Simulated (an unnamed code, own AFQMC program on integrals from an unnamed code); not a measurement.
# RuGe (triplet): quantum Monte Carlo beside coupled cluster, def2-SVP

Aim: compute RuGe (triplet) with auxiliary-field quantum Monte Carlo on the same integrals as coupled cluster, and set the energies side by side.

Computed with the unnamed code, Gaussian basis, and an in-house AFQMC program on its integrals; all values are calculated. Level: def2-SVP, frozen cores.

To be run: PBE (unrestricted); CCSD(T) on UHF; r2SCAN (unrestricted); PBE0 (unrestricted); B3LYP (unrestricted); CCSDT(Q) on UHF; wB97M-V (unrestricted); B2PLYP (unrestricted); CCSD(T) on UHF; CCSD(T) on UHF; Phaseless AFQMC, CISD trial on UHF; CCSD(T) on ROHF; CCSDT(Q) on ROHF.

5 further runs of the same task are left out: 5 that didn't finish.

## Step 1: The geometry

The geometry is a PBE0/def2-TZVP stationary point (not a proven minimum) of the parent state, kept for this charge and spin. No spin-orbit coupling is included. Elements past krypton take def2 core potentials. The filled d shell of Ge may be among the frozen orbitals whatever the setting's name suggests; the logs give the count.

2 atoms, charge 0, spin multiplicity 3.

Atoms are counted from 1 here; the program's logs count them from 0.

Bond lengths: Ru1–Ge2 2.274 Å.

Coordinates:

```xyz
2
GeRu
Ru    0.0000    0.0000    0.0000
Ge    0.0000    0.0000    2.2744
```

## Step 2: PBE (unrestricted)

in.yaml reads:

```yaml
crystal:
  periodic: [false, false, false]
  atoms:
    - {symbol: Ru, position_ang: [0.000000, 0.000000, 0.000000]}
    - {symbol: Ge, position_ang: [0.000000, 0.000000, 2.274400]}
basis:
  gaussian: {orbitals: def2-SVP}
magnetization: {spin_polarized: true, initial_magnetization: 2}
hamiltonian: {xc: {name: PBE}}
output: {orbitals: {seedname: orbitals}}
```

On the command line:

```bash
$ dft run in.yaml --threads 1 --pin off --events-out ev --progress --plain --max-ram 5632MiB --backend cpu
```

Output:

```text
Functional definition: PBE
  name "PBE"
  cite "Perdew, Burke & Ernzerhof, Phys. Rev. Lett. 77, 3865 (1996) doi:10.1103/PhysRevLett.77.3865"
  parent pbe
  parameter kappa = 0.804
  parameter beta = 0.06672455060314922
  exchange = pbe_x(kappa = kappa, mu = beta*pi^2/3)
  correlation = pbe_c(beta = beta)
650 factors; their error is unknown
mean field evaluation 1: about -59064.7403 eV, gradient 5.6e1 eV
mean field evaluation 2: about -58764.8598 eV, gradient 1.6e2 eV
mean field evaluation 4: about -59034.1863 eV, gradient 8.3e1 eV
mean field evaluation 8: about -59078.3196 eV, gradient 2.7e1 eV
mean field evaluation 16: about -59083.5939 eV, gradient 1.9e-5 eV
mean field evaluation 32: about -59082.0111 eV, gradient 4.0e0 eV
mean field evaluation 64: about -59082.3714 eV, gradient 7.7e-1 eV
mean field evaluation 96: about -59083.5538 eV, gradient 1.7e0 eV
mean field evaluation 128: about -59082.0869 eV, gradient 2.5e0 eV
mean field evaluation 160: about -59083.5939 eV, gradient 1.9e-5 eV
mean field -59083.59389474 eV, -2171.2820273333 hartree, gradient 1.9e-5 eV, S^2 2.139781; 12 other end points of the search recorded, 0 dependent functions left out
reference -59083.59392852 eV, -2171.2820285748 hartree; 25, 23 occupied and 38, 40 virtual orbitals, 650 factors
Total energy: -59083.59392852 eV, -2171.2820285748 hartree
```

Run time: 13 s. Hardware: 1 thread of AMD EPYC 7R13 (Zen 3), shared host; peak memory 1.6 GiB.

From the report: ⟨S²⟩ of the determinant 2.140 (pure triplet: 2.00).

## Step 3: CCSD(T) on UHF

Edit in.yaml of step 2 so:

```diff
@@ -8,3 +8,2 @@
 magnetization: {spin_polarized: true, initial_magnetization: 2}
-hamiltonian: {xc: {name: PBE}}
-output: {orbitals: {seedname: orbitals}}
+correlation: {method: ccsd_t, electrons: outside_noble_gas, hamiltonian_folder: ham}
```

On the command line:

```bash
$ dft run in.yaml --threads 1 --pin off --events-out ev --progress --plain --max-ram 16896MiB --backend cuda --devices 0, --max-vram 18GiB
```

Output, shortened:

```text
Functional definition: HF
  name "HF"
  cite "Fock, Z. Phys. 61, 126 (1930) doi:10.1007/BF01340294"
  parent pbe
[...]
648 factors; integrals over basis functions are off by at most 6.3e-4 eV
[...]
mean field -59026.19119577 eV, -2169.1725170550 hartree, gradient 8.8e-6 eV, S^2 4.023446; 36 other end points of the search recorded, 0 dependent functions left out
determinant -59026.19119577 eV, -2169.1725170550 hartree, with singles and doubles -59032.97591408 eV, -2169.4218508541 hartree
determinant -59026.07141653 eV, -2169.1681152494 hartree, with singles and doubles -59032.84514523 eV, -2169.4170451876 hartree
determinant -59025.98887107 eV, -2169.1650817596 hartree, with singles and doubles -59032.94686672 eV, -2169.4207833835 hartree
determinant -59025.95229401 eV, -2169.1637375774 hartree, with singles and doubles -59032.73726869 eV, -2169.4130807981 hartree
[...]
determinant -59025.95229401 eV, -2169.1637375774 hartree, with singles and doubles -59032.79498102 eV, -2169.4152016870 hartree
determinant -59025.15814655 eV, -2169.1345531966 hartree, with singles and doubles -59032.70502015 eV, -2169.4118956860 hartree
determinant -59025.01076304 eV, -2169.1291369526 hartree, with singles and doubles -59032.89331910 eV, -2169.4188155447 hartree
18 core orbitals not correlated: weight in the atoms' cores, before any rotation towards them, 0.999 or more for the frozen orbitals, at most 0.001 for the correlated occupied ones
reference -59026.19119577 eV, -2169.1725170550 hartree; 7, 5 occupied and 38, 40 virtual orbitals, 648 factors
second order -5.43196812 eV of doubles, -0.00000000 eV of singles
cycle   1  -6.87789155 eV  change   -4.7e-7 eV  update   3.8e-6
[...]
cycle   3  -6.87788275 eV  change    3.4e-6 eV  update   2.0e-6
perturbative correction -0.46168072 eV, -0.0169664533 hartree
Total energy: -59033.53075923 eV, -2169.4422410375 hartree
```

It took 26 s on 1 × NVIDIA H100 80GB HBM3 with 1 thread of AMD EPYC 7R13 (Zen 3), shared host; peak host memory 1.6 GiB.

From the report: ⟨S²⟩ of the determinant 4.023 (pure triplet: 2.00); correlation -7.3396 eV; T1 0.132; largest double amplitude 0.09. The determinant is far from a pure spin state, so its energy mixes those of several spin states (harmless only where they are near-degenerate, as at dissociation).

This run also writes the integrals to the folder ham.

## Step 4: r2SCAN (unrestricted)

Edit in.yaml of step 3 so:

```diff
@@ -8,2 +8,2 @@
 magnetization: {spin_polarized: true, initial_magnetization: 2}
-correlation: {method: ccsd_t, electrons: outside_noble_gas, hamiltonian_folder: ham}
+hamiltonian: {xc: {name: r2SCAN}}
```

On the command line:

```bash
$ dft run in.yaml --threads 1 --pin off --events-out ev --progress --plain --max-ram 5632MiB --backend cpu
```

Output, shortened:

```text
Functional definition: r2SCAN
  name "r2SCAN"
  cite "Furness, Kaplan, Ning, Perdew & Sun, J. Phys. Chem. Lett. 11, 8208 (2020) doi:10.1021/acs.jpclett.0c02405"
  cite "Furness, Kaplan, Ning, Perdew & Sun, J. Phys. Chem. Lett. 11, 9248 (2020) doi:10.1021/acs.jpclett.0c03077"
  parent r2scan
[...]
650 factors; their error is unknown
[...]
mean field -59092.07496420 eV, -2171.5937008872 hartree, gradient 9.1e-6 eV, S^2 2.410091; 11 other end points of the search recorded, 0 dependent functions left out
reference -59092.07498189 eV, -2171.5937015376 hartree; 25, 23 occupied and 38, 40 virtual orbitals, 650 factors
Total energy: -59092.07498189 eV, -2171.5937015376 hartree
```

Run time: 24 s. Hardware: 1 thread of AMD EPYC 7R13 (Zen 3), shared host; peak memory 1.6 GiB.

From the report: ⟨S²⟩ of the determinant 2.410 (pure triplet: 2.00).

## Step 5: PBE0 (unrestricted)

Edit in.yaml of step 4 so:

```diff
@@ -8,2 +8,3 @@
 magnetization: {spin_polarized: true, initial_magnetization: 2}
-hamiltonian: {xc: {name: r2SCAN}}
+hamiltonian: {xc: {name: PBE0}}
+output: {orbitals: {seedname: orbitals}}
```

Launched as before.

Output, shortened:

```text
Functional definition: PBE0
  name "PBE0"
  cite "Adamo & Barone, J. Chem. Phys. 110, 6158 (1999) doi:10.1063/1.478522"
  cite "Perdew, Burke & Ernzerhof, Phys. Rev. Lett. 77, 3865 (1996) doi:10.1103/PhysRevLett.77.3865"
  parent pbe
[...]
648 factors; integrals over basis functions are off by at most 6.3e-4 eV
[...]
mean field -59083.49199545 eV, -2171.2782826035 hartree, gradient 9.0e-6 eV, S^2 2.440332; 2 other end points of the search recorded, 0 dependent functions left out
reference -59083.49202046 eV, -2171.2782835228 hartree; 25, 23 occupied and 38, 40 virtual orbitals, 648 factors
Total energy: -59083.49202046 eV, -2171.2782835228 hartree
```

Run time: 4.8 s. Hardware: 1 thread of AMD EPYC 7R13 (Zen 3), shared host; peak memory 1.6 GiB.

From the report: ⟨S²⟩ of the determinant 2.440 (pure triplet: 2.00).

## Step 6: B3LYP (unrestricted)

Edit in.yaml of step 5 so:

```diff
@@ -8,3 +8,2 @@
 magnetization: {spin_polarized: true, initial_magnetization: 2}
-hamiltonian: {xc: {name: PBE0}}
-output: {orbitals: {seedname: orbitals}}
+hamiltonian: {xc: {name: B3LYP}}
```

The command is unchanged.

Output, shortened:

```text
Functional definition: B3LYP
  name "B3LYP"
  cite "Stephens, Devlin, Chabalowski & Frisch, J. Phys. Chem. 98, 11623 (1994) doi:10.1021/j100096a001"
  cite "Becke, Phys. Rev. A 38, 3098 (1988) doi:10.1103/PhysRevA.38.3098"
  cite "Lee, Yang & Parr, Phys. Rev. B 37, 785 (1988) doi:10.1103/PhysRevB.37.785"
  cite "Vosko, Wilk & Nusair, Can. J. Phys. 58, 1200 (1980) doi:10.1139/p80-159"
[...]
648 factors; integrals over basis functions are off by at most 6.3e-4 eV
[...]
mean field -59093.23306348 eV, -2171.6362602509 hartree, gradient 2.2e-5 eV, S^2 2.275223; 5 other end points of the search recorded, 0 dependent functions left out
reference -59093.23324493 eV, -2171.6362669191 hartree; 25, 23 occupied and 38, 40 virtual orbitals, 648 factors
Total energy: -59093.23324493 eV, -2171.6362669191 hartree
```

It took 4.7 s on 1 thread of AMD EPYC 7R13 (Zen 3), shared host; peak memory 1.6 GiB.

From the report: ⟨S²⟩ of the determinant 2.275 (pure triplet: 2.00).

## Step 7: CCSDT(Q) on UHF

Edit in.yaml of step 6 so:

```diff
@@ -8,2 +8,2 @@
 magnetization: {spin_polarized: true, initial_magnetization: 2}
-hamiltonian: {xc: {name: B3LYP}}
+correlation: {method: ccsdt_q, electrons: outside_noble_gas}
```

On the command line:

```bash
$ dft run in.yaml --threads 1 --pin off --events-out ev --progress --plain --max-ram 16896MiB --backend cuda --devices 0, --max-vram 18GiB
```

Output, shortened:

```text
Functional definition: HF
  name "HF"
  cite "Fock, Z. Phys. 61, 126 (1930) doi:10.1007/BF01340294"
  parent pbe
[...]
1048 factors; integrals over basis functions are off by at most 1.2e-7 eV
[...]
mean field -59026.19131136 eV, -2169.1725213031 hartree, gradient 2.4e-6 eV, S^2 4.023444; 45 other end points of the search recorded, 0 dependent functions left out
determinant -59026.19131136 eV, -2169.1725213031 hartree, with singles and doubles -59032.97601838 eV, -2169.4218546871 hartree
determinant -59026.07154022 eV, -2169.1681197946 hartree, with singles and doubles -59032.84524930 eV, -2169.4170490120 hartree
determinant -59025.98899029 eV, -2169.1650861407 hartree, with singles and doubles -59032.94697135 eV, -2169.4207872286 hartree
determinant -59025.98781019 eV, -2169.1650427729 hartree, with singles and doubles -59032.88485958 eV, -2169.4185046632 hartree
[...]
determinant -59025.98781019 eV, -2169.1650427729 hartree, with singles and doubles -59033.04241143 eV, -2169.4242945867 hartree
determinant -59025.95240870 eV, -2169.1637417923 hartree, with singles and doubles -59032.79506867 eV, -2169.4152049079 hartree
determinant -59025.01090019 eV, -2169.1291419925 hartree, with singles and doubles -59032.89342754 eV, -2169.4188195299 hartree
18 core orbitals not correlated: weight in the atoms' cores, before any rotation towards them, 0.999 or more for the frozen orbitals, at most 0.001 for the correlated occupied ones
reference -59026.19131136 eV, -2169.1725213031 hartree; 7, 5 occupied and 38, 40 virtual orbitals, 1048 factors
second order -5.43195260 eV of doubles, -0.00000000 eV of singles
cycle   1  -5.65208327 eV  change   -2.2e-1 eV  update   1.7e-1
[...]
cycle  36  -7.42242478 eV  change   -6.3e-7 eV  update   4.1e-7
perturbative correction -0.12472270 eV, -0.0045834746 hartree
Total energy: -59033.73845884 eV, -2169.4498738572 hartree
```

Run time: 36 s. Hardware: 1 × NVIDIA H100 80GB HBM3 with 1 thread of AMD EPYC 7R13 (Zen 3), shared host; peak host memory 1.6 GiB.

From the report: ⟨S²⟩ of the determinant 4.023 (pure triplet: 2.00); correlation -7.5471 eV; T1 0.148; largest double amplitude 0.12. The determinant is far from a pure spin state, so its energy mixes those of several spin states (harmless only where they are near-degenerate, as at dissociation).

## Step 8: wB97M-V (unrestricted)

Edit in.yaml of step 7 so:

```diff
@@ -8,2 +8,3 @@
 magnetization: {spin_polarized: true, initial_magnetization: 2}
-correlation: {method: ccsdt_q, electrons: outside_noble_gas}
+hamiltonian: {xc: {name: wB97M-V}}
+output: {orbitals: {seedname: orbitals}}
```

On the command line:

```bash
$ dft run in.yaml --threads 1 --pin off --events-out ev --progress --plain --max-ram 5632MiB --backend cpu
```

Output, shortened:

```text
Functional definition: wB97M-V
  name "wB97M-V"
  cite "Mardirossian & Head-Gordon, J. Chem. Phys. 144, 214110 (2016) doi:10.1063/1.4952647"
  cite "Becke, J. Chem. Phys. 107, 8554 (1997) doi:10.1063/1.475007"
  cite "Vydrov & Van Voorhis, J. Chem. Phys. 133, 244103 (2010) doi:10.1063/1.3521275"
  # Of w^i u^j: cxij and so on, Table III.
[...]
  gx(w, u) = 1 - cx + cx01*u + cx10*w
  gss(w, u) = css00 + css04*u^4 + css10*w + css20*w^2 + css43*w^4*u^3
  gos(w, u) = cos00 + cos10*w + (cos20 + cos21*u)*w^2 + (cos60 + cos61*u)*w^6
[...]
      + integral(e_c_pw_mod_opposite_spin*gos(b97_w_opposite, b97_u_opposite)) + vv10(b, c)
648 factors; integrals over basis functions are off by at most 6.3e-4 eV
161 factors; integrals over basis functions are off by at most 1.5e-5 eV
[...]
mean field -59085.02153762 eV, -2171.3344922417 hartree, gradient 1.1e-5 eV, S^2 2.383080; 2 other end points of the search recorded, 0 dependent functions left out
reference -59085.02157260 eV, -2171.3344935270 hartree; 25, 23 occupied and 38, 40 virtual orbitals, 648 factors
Total energy: -59085.02157260 eV, -2171.3344935270 hartree
```

It took 29 s on 1 thread of AMD EPYC 7R13 (Zen 3), shared host; peak memory 1.6 GiB.

From the report: ⟨S²⟩ of the determinant 2.383 (pure triplet: 2.00).

## Step 9: B2PLYP (unrestricted)

Edit in.yaml of step 8 so:

```diff
@@ -8,3 +8,3 @@
 magnetization: {spin_polarized: true, initial_magnetization: 2}
-hamiltonian: {xc: {name: wB97M-V}}
-output: {orbitals: {seedname: orbitals}}
+hamiltonian: {xc: {name: B2PLYP}}
+correlation: {electrons: outside_noble_gas}
```

The command is unchanged.

Output, shortened:

```text
Functional definition: B2PLYP
  name "B2PLYP"
  cite "Grimme, J. Chem. Phys. 124, 034108 (2006) doi:10.1063/1.2148954"
  cite "Becke, Phys. Rev. A 38, 3098 (1988) doi:10.1103/PhysRevA.38.3098"
  cite "Lee, Yang & Parr, Phys. Rev. B 37, 785 (1988) doi:10.1103/PhysRevB.37.785"
[...]
648 factors; integrals over basis functions are off by at most 6.3e-4 eV
[...]
mean field -59071.31229641 eV, -2170.8306869194 hartree, gradient 5.7e-6 eV, S^2 2.892125; 15 other end points of the search recorded, 0 dependent functions left out
18 core orbitals not correlated: weight in the atoms' cores, before any rotation towards them, 1.000 or more for the frozen orbitals, at most 0.000 for the correlated occupied ones
reference -59071.31241047 eV, -2170.8306911112 hartree; 7, 5 occupied and 38, 40 virtual orbitals, 648 factors
second order -9.92090845 eV of doubles, -0.00000000 eV of singles
Total energy: -59073.99105575 eV, -2170.9291295096 hartree
```

Run time: 35 s. Hardware: 1 thread of AMD EPYC 7R13 (Zen 3), shared host; peak memory 1.6 GiB.

From the report: ⟨S²⟩ of the determinant 2.892 (pure triplet: 2.00). The determinant is far from a pure spin state, so its energy mixes those of several spin states (harmless only where they are near-degenerate, as at dissociation).

## Step 10: CCSD(T) on UHF

in.yaml reads:

```yaml
crystal:
  periodic: [false, false, false]
  atoms:
    - {symbol: Ru, position_ang: [0.000000, 0.000000, 0.000000]}
    - {symbol: Ge, position_ang: [0.000000, 0.000000, 2.274400]}
basis:
  gaussian: {orbitals: def2-TZVPP}
magnetization: {spin_polarized: true, initial_magnetization: 2}
correlation: {method: ccsd_t, electrons: outside_noble_gas}
```

On the command line:

```bash
$ dft run in.yaml --threads 1 --pin off --events-out ev --progress --plain --max-ram 16896MiB --backend cuda --devices 0, --max-vram 18GiB
```

Output, shortened:

```text
Functional definition: HF
  name "HF"
  cite "Fock, Z. Phys. 61, 126 (1930) doi:10.1007/BF01340294"
  parent pbe
[...]
721 factors; integrals over basis functions are off by at most 1.2e-3 eV
[...]
mean field -59034.10207048 eV, -2169.4632363384 hartree, gradient 2.8e-6 eV, S^2 4.024216; 45 other end points of the search recorded, 0 dependent functions left out
determinant -59034.10207048 eV, -2169.4632363384 hartree, with singles and doubles -59042.81987076 eV, -2169.7836095896 hartree
determinant -59033.98964970 eV, -2169.4591049510 hartree, with singles and doubles -59042.75998432 eV, -2169.7814088035 hartree
determinant -59033.93804945 eV, -2169.4572086770 hartree, with singles and doubles -59042.82861854 eV, -2169.7839310647 hartree
determinant -59033.90030407 eV, -2169.4558215596 hartree, with singles and doubles -59042.73597794 eV, -2169.7805265854 hartree
[...]
determinant -59033.89775852 eV, -2169.4557280125 hartree, with singles and doubles -59042.94032744 eV, -2169.7880362911 hartree
determinant -59033.85659018 eV, -2169.4542151040 hartree, with singles and doubles -59042.60142041 eV, -2169.7755816873 hartree
determinant -59033.10126885 eV, -2169.4264575570 hartree, with singles and doubles -59042.58275062 eV, -2169.7748955852 hartree
determinant -59032.97544175 eV, -2169.4218334965 hartree, with singles and doubles -59042.74385180 eV, -2169.7808159443 hartree
18 core orbitals not correlated: weight in the atoms' cores, before any rotation towards them, 0.999 or more for the frozen orbitals, at most 0.001 for the correlated occupied ones
reference -59034.10207048 eV, -2169.4632363384 hartree; 7, 5 occupied and 79, 81 virtual orbitals, 721 factors
second order -7.51334829 eV of doubles, -0.00000000 eV of singles
cycle   1  -8.84724171 eV  change    4.1e-7 eV  update   5.0e-6
perturbative correction -0.69623199 eV, -0.0255860536 hartree
Total energy: -59043.64554417 eV, -2169.8139525279 hartree
```

Wall time 79 s (1 × NVIDIA H100 80GB HBM3 with 1 thread of AMD EPYC 7R13 (Zen 3), shared host); peak host memory 1.6 GiB.

From the report: ⟨S²⟩ of the determinant 4.024 (pure triplet: 2.00); correlation -9.5435 eV; T1 0.140; largest double amplitude 0.08. The determinant is far from a pure spin state, so its energy mixes those of several spin states (harmless only where they are near-degenerate, as at dissociation).

## Step 11: CCSD(T) on UHF

Edit in.yaml of step 10 so:

```diff
@@ -6,3 +6,3 @@
 basis:
-  gaussian: {orbitals: def2-TZVPP}
+  gaussian: {orbitals: "def2-QZVPP.json"}
 magnetization: {spin_polarized: true, initial_magnetization: 2}
```

The command is unchanged.

Output, shortened:

```text
Functional definition: HF
  name "HF"
  cite "Fock, Z. Phys. 61, 126 (1930) doi:10.1007/BF01340294"
  parent pbe
[...]
1221 factors; integrals over basis functions are off by at most 1.0e-3 eV
[...]
mean field -59035.31087538 eV, -2169.5076590992 hartree, gradient 1.7e-6 eV, S^2 4.032099; 46 other end points of the search recorded, 0 dependent functions left out
determinant -59035.31087538 eV, -2169.5076590992 hartree, with singles and doubles -59044.54289544 eV, -2169.8469295787 hartree
determinant -59035.20786309 eV, -2169.5038734675 hartree, with singles and doubles -59044.49990847 eV, -2169.8453498366 hartree
determinant -59035.18300451 eV, -2169.5029599315 hartree, with singles and doubles -59044.47199704 eV, -2169.8443241105 hartree
determinant -59035.14630324 eV, -2169.5016111846 hartree, with singles and doubles -59044.56661346 eV, -2169.8478011999 hartree
[...]
determinant -59035.05495682 eV, -2169.4982542655 hartree, with singles and doubles -59044.23991184 eV, -2169.8357951369 hartree
determinant -59034.32852890 eV, -2169.4715585319 hartree, with singles and doubles -59044.26432277 eV, -2169.8366922221 hartree
determinant -59034.21109547 eV, -2169.4672429332 hartree, with singles and doubles -59044.42352681 eV, -2169.8425428626 hartree
18 core orbitals not correlated: weight in the atoms' cores, before any rotation towards them, 0.999 or more for the frozen orbitals, at most 0.000 for the correlated occupied ones
reference -59035.20786310 eV, -2169.5038734677 hartree; 7, 5 occupied and 152, 154 virtual orbitals, 1221 factors
second order -8.31799597 eV of doubles, -0.00000000 eV of singles
cycle   1  -9.34697453 eV  change   -2.9e-6 eV  update   5.8e-6
[...]
cycle   4  -9.34699363 eV  change   -3.3e-6 eV  update   2.4e-6
perturbative correction -0.81024209 eV, -0.0297758474 hartree
Total energy: -59045.36509881 eV, -2169.8771449954 hartree
```

It took 89 s on 1 × NVIDIA H100 80GB HBM3 with 1 thread of AMD EPYC 7R13 (Zen 3), shared host; peak host memory 1.6 GiB.

From the report: ⟨S²⟩ of the determinant 3.575 (pure triplet: 2.00); correlation -10.1572 eV; T1 0.144; largest double amplitude 0.06. The determinant is far from a pure spin state, so its energy mixes those of several spin states (harmless only where they are near-degenerate, as at dissociation).

(Continued in part 2 of 2.)
